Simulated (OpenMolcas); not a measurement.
# Ir²⁺ among point charges: CASSCF and CASPT2 levels and susceptibility, part 2 of 2

How does a field of 6 point charges split the states of Ir²⁺, and what χT follows?

OpenMolcas 26.06; ANO-RCC-VDZP, DKH2, active space 7 electrons in 5 orbitals (5d), orbitals: per spin and parity. Surroundings: 6 point charges of -1.7 e arranged as an octahedron (Oh), 1.96 Å from the ion.

### 6 CASPT2: IPEA 0.25, imaginary shift 0.1 (closed shells correlated: 5s 5p)

a.inp reads:

```
>>> COPY JOB001 $Project.JobIph
&CASPT2
Multistate=10 1 2 3 4 5 6 7 8 9 10
NoMult
Frozen=14 16
IPEA=0.25
Imaginary=0.1
MaxIter=60
WThr=0.0 0.3 0.05
PrWF=0.5
NoMix
>>> COPY JOB002 $Project.JobIph
&CASPT2
Multistate=40 1 2 3 4 5 6 7 8 9 10 11 12 13 14 15 16 17 18 19 20 21 22
23 24 25 26 27 28 29 30 31 32 33 34 35 36 37 38 39 40
NoMult
Frozen=14 16
IPEA=0.25
Imaginary=0.1
MaxIter=60
WThr=0.0 0.3 0.05
PrWF=0.5
NoMix
```

Standard output:

```text
Orbital specifications:
      -----------------------

      Symmetry species                           1   2
                                                ag  au
      Frozen orbitals                           14  16
      Inactive orbitals                          1   3
      Active orbitals                            5   0
      Secondary orbitals                         7  13
      Deleted orbitals                           0   0
      Number of basis functions                 27  32
Type of calculation                        SS-CASPT2
      Fock operator                              state-specific
      IPEA shift                                 0.25
      Real shift                                 0.00
      Imaginary shift                            0.10
      The input orbitals will be transformed to quasi-canonical
Reference energy:      -17815.3899499386
      E2 (Non-variational):      -0.2667912352
      Shift correction:          -0.0002635519
      E2 (Variational):          -0.2670547871
      Total energy:          -17815.6570047257
      Residual norm:              0.0000004588
      Reference weight:           0.93481
      Contributions to the CASPT2 correlation energy
      Active & Virtual Only:         -0.1187953841
      One Inactive Excited:          -0.1065116851
      Two Inactive Excited:          -0.0414841661
Reference energy:      -17815.3899499385
      E2 (Non-variational):      -0.2666600176
      Shift correction:          -0.0002568007
      E2 (Variational):          -0.2669168182
      Total energy:          -17815.6568667568
      Residual norm:              0.0000004584
      Reference weight:           0.93505
      Contributions to the CASPT2 correlation energy
      Active & Virtual Only:         -0.1186895166
      One Inactive Excited:          -0.1065063899
      Two Inactive Excited:          -0.0414641111
::    CASPT2 Root  1     Total energy: -17815.65700473
::    CASPT2 Root  2     Total energy: -17815.65686676
::    CASPT2 Root  3     Total energy: -17815.65681798
::    CASPT2 Root  4     Total energy: -17815.58778780
::    CASPT2 Root  5     Total energy: -17815.58855904
::    CASPT2 Root  6     Total energy: -17815.58865321
::    CASPT2 Root  7     Total energy: -17815.54956104
::    CASPT2 Root  8     Total energy: -17815.54959875
::    CASPT2 Root  9     Total energy: -17815.54958483
::    CASPT2 Root 10     Total energy: -17815.51209160
Orbital specifications:
      -----------------------

      Symmetry species                           1   2
                                                ag  au
      Frozen orbitals                           14  16
      Inactive orbitals                          1   3
      Active orbitals                            5   0
      Secondary orbitals                         7  13
      Deleted orbitals                           0   0
      Number of basis functions                 27  32
Type of calculation                        SS-CASPT2
      Fock operator                              state-specific
      IPEA shift                                 0.25
      Real shift                                 0.00
      Imaginary shift                            0.10
      The input orbitals will be transformed to quasi-canonical
Reference energy:      -17815.3769448311
      E2 (Non-variational):      -0.2750365881
      Shift correction:          -0.0002292139
      E2 (Variational):          -0.2752658020
      Total energy:          -17815.6522106331
      Residual norm:              0.0000001073
      Reference weight:           0.93428
      Contributions to the CASPT2 correlation energy
      Active & Virtual Only:         -0.1248087728
      One Inactive Excited:          -0.1066559338
      Two Inactive Excited:          -0.0435718815
Reference energy:      -17815.3769448311
      E2 (Non-variational):      -0.2750253928
      Shift correction:          -0.0002291168
      E2 (Variational):          -0.2752545096
      Total energy:          -17815.6521993406
      Residual norm:              0.0000000748
      Reference weight:           0.93429
      Contributions to the CASPT2 correlation energy
      Active & Virtual Only:         -0.1248064575
      One Inactive Excited:          -0.1066475675
      Two Inactive Excited:          -0.0435713678
::    CASPT2 Root  1     Total energy: -17815.65221063
::    CASPT2 Root  2     Total energy: -17815.65219934
::    CASPT2 Root  3     Total energy: -17815.59748896
::    CASPT2 Root  4     Total energy: -17815.59753655
::    CASPT2 Root  5     Total energy: -17815.59749593
::    CASPT2 Root  6     Total energy: -17815.59090485
::    CASPT2 Root  7     Total energy: -17815.59142013
::    CASPT2 Root  8     Total energy: -17815.59101252
::    CASPT2 Root  9     Total energy: -17815.57924678
::    CASPT2 Root 10     Total energy: -17815.57949252
::    CASPT2 Root 11     Total energy: -17815.57946796
::    CASPT2 Root 12     Total energy: -17815.53971011
::    CASPT2 Root 13     Total energy: -17815.53477443
::    CASPT2 Root 14     Total energy: -17815.53477038
::    CASPT2 Root 15     Total energy: -17815.53473758
::    CASPT2 Root 16     Total energy: -17815.52379533
::    CASPT2 Root 17     Total energy: -17815.52405245
::    CASPT2 Root 18     Total energy: -17815.52395851
::    CASPT2 Root 19     Total energy: -17815.52092201
::    CASPT2 Root 20     Total energy: -17815.52013803
::    CASPT2 Root 21     Total energy: -17815.50764882
::    CASPT2 Root 22     Total energy: -17815.50790688
::    CASPT2 Root 23     Total energy: -17815.50783640
::    CASPT2 Root 24     Total energy: -17815.49386835
::    CASPT2 Root 25     Total energy: -17815.49385980
::    CASPT2 Root 26     Total energy: -17815.49332743
::    CASPT2 Root 27     Total energy: -17815.49839916
::    CASPT2 Root 28     Total energy: -17815.49800297
::    CASPT2 Root 29     Total energy: -17815.49829942
::    CASPT2 Root 30     Total energy: -17815.46761004
```

This run: 2.5 s of run time, 1 thread, shared host.

SS-CASPT2: lowest energy less the reference's lowest, -0.2669 hartree; reference weights 0.927 to 0.941.

States without spin-orbit coupling:

| state | degeneracy | E (cm-1) | free-ion L (%) |
| --- | --- | --- | --- |
| 4T1 | 3 | 0 | F (93) |
| 2E | 2 | 1030 | G (45) |
| 2T1 | 3 | 13034 | G (50) |
| 2T2 | 3 | 14438 | G (61) |
| 4T2 | 3 | 15048 | F (100) |
| 2T1 | 3 | 17008 | P (61) |
| 4T1 | 3 | 23553 | P (93) |
| 2A1 | 1 | 25719 | G (100) |
| 2T2 | 3 | 26806 | H (59) |
| 2T1 | 3 | 29182 | H (63) |
| 2E | 2 | 29929 | H (51) |
| 4A2 | 1 | 31781 | F (100) |
| 2T2 | 3 | 32723 | D (73) |
| 2T2 | 3 | 34822 | F (81) |
| 2T1 | 3 | 35821 | H (45) |
| 2A2 | 1 | 39746 | F (100) |
| 2E | 2 | 41552 | G (54) |
| 2T1 | 3 | 46406 | F (41) |
| 2E | 2 | 54905 | D (96) |
| 2T2 | 3 | 59657 | D (80) |

With spin-orbit coupling:

```tsv
E (cm-1)	Degeneracy	Label	2S+1	g
0	4	Γ8	4	
390	2	Γ6	4	4.69 4.69 4.69
2910	4	Γ8	4	
7800	2	Γ7	4	0.54 0.54 0.54
10620	4	Γ8	4	
13230	4	Γ8	2	
17620	4	Γ8	2	
17840	2	Γ7	2	0.22 0.22 0.22
17860	2	Γ6	2	2.32 2.32 2.32
19470	4	Γ8	2	
20590	4	Γ8	4	
22310	2	Γ6	4	2.37 2.37 2.37
23260	2	Γ6	2	0.87 0.87 0.87
24340	2	Γ7	4	0.33 0.33 0.33
25520	4	Γ8	4	
27420	2	Γ7	4	0.64 0.64 0.64
27780	4	Γ8	4	
30420	2	Γ6	2	2.46 2.46 2.46
31100	4	Γ8	4	
32490	4	Γ8	2	
33220	2	Γ7	2	1.79 1.79 1.79
34690	2	Γ6	2	0.68 0.68 0.68
35480	4	Γ8	2	
36290	4	Γ8	2
```

Powder χT (cm³ K/mol): 1.31 at 2 K, 1.32 at 5 K, 1.33 at 10 K, 1.35 at 20 K, 1.41 at 50 K, 1.51 at 100 K, 1.62 at 150 K, 1.71 at 200 K, 1.80 at 250 K, 1.89 at 300 K.

A ligand-field fit to the states below 45000 cm-1 gives 10Dq = 15287 cm-1, B = 652 cm-1 and C = 3131 cm-1 (C/B = 4.81), with a deviation of 563 cm-1.

### 7 The methods side by side

A. CASSCF
B. SS-CASPT2, IPEA 0.25, imaginary shift 0.1 (closed shells correlated: 5s 5p)

| method | ground state | first state of that spin (cm-1) | first gap with spin-orbit (cm-1) | χT at 300 K |
| --- | --- | --- | --- | --- |
| A | 4T1 | 4T2 13600 | 207.2 | 2.97 |
| B | 4T1 | 4T2 15050 | 388.2 | 1.89 |

### 8 What came out

This closing draws on all 2 parts.

| quantity | value |
| --- | --- |
| method | SS-CASPT2, IPEA 0.25, imaginary shift 0.1 (closed shells correlated: 5s 5p) |
| spin-free ground state | 4T1, 3-fold in its orbital part |
| first state of the same spin within the active space | 4T2 at 15000 cm⁻¹ |
| lowest level | 4-fold Γ8 |
| next level | 388.2 cm⁻¹ |
| χT at 300 K | 1.89 cm³ K/mol |
| effective moment at 300 K | 3.88 μB |

Cost by method:

| method | time of its own steps | time with the reference |
| --- | --- | --- |
| A. CASSCF | 7.4 s | 7.4 s |
| B. SS-CASPT2, IPEA 0.25, imaginary shift 0.1, +5s 5p | 2.5 s | 9.9 s |

Times are of one thread on a shared host.

What this shows: The spin-free ground state (4T1) comes to 93 % from free-ion F terms and keeps the highest spin of the shell. χT at 300 K is 1.89, against 1.88 cm³ K/mol for the spin alone; near agreement at one temperature doesn't show that the orbital moment is quenched. An active space of the d shell alone favours high spin; real ions in strong fields can be low spin. A ligand-field fit to the states below 45000 cm-1 gives 10Dq = 15287 cm-1, B = 652 cm-1 and C = 3131 cm-1 (C/B = 4.81), with a deviation of 563 cm-1. CASPT2 does not keep the components of a term degenerate, and the means are used. The field of point charges can differ much from that of real complexes. With metal d orbitals alone active, the gaps between spin states are rough; where two lie within a few thousand cm-1, their order is open. Point charges carry no covalency, so the field is a model and not that of real ligands.

Cost: of two timed runs behind this, the shorter needed 2.5 s of wall time and the longer 7.4 s, on one thread (processor not recorded).
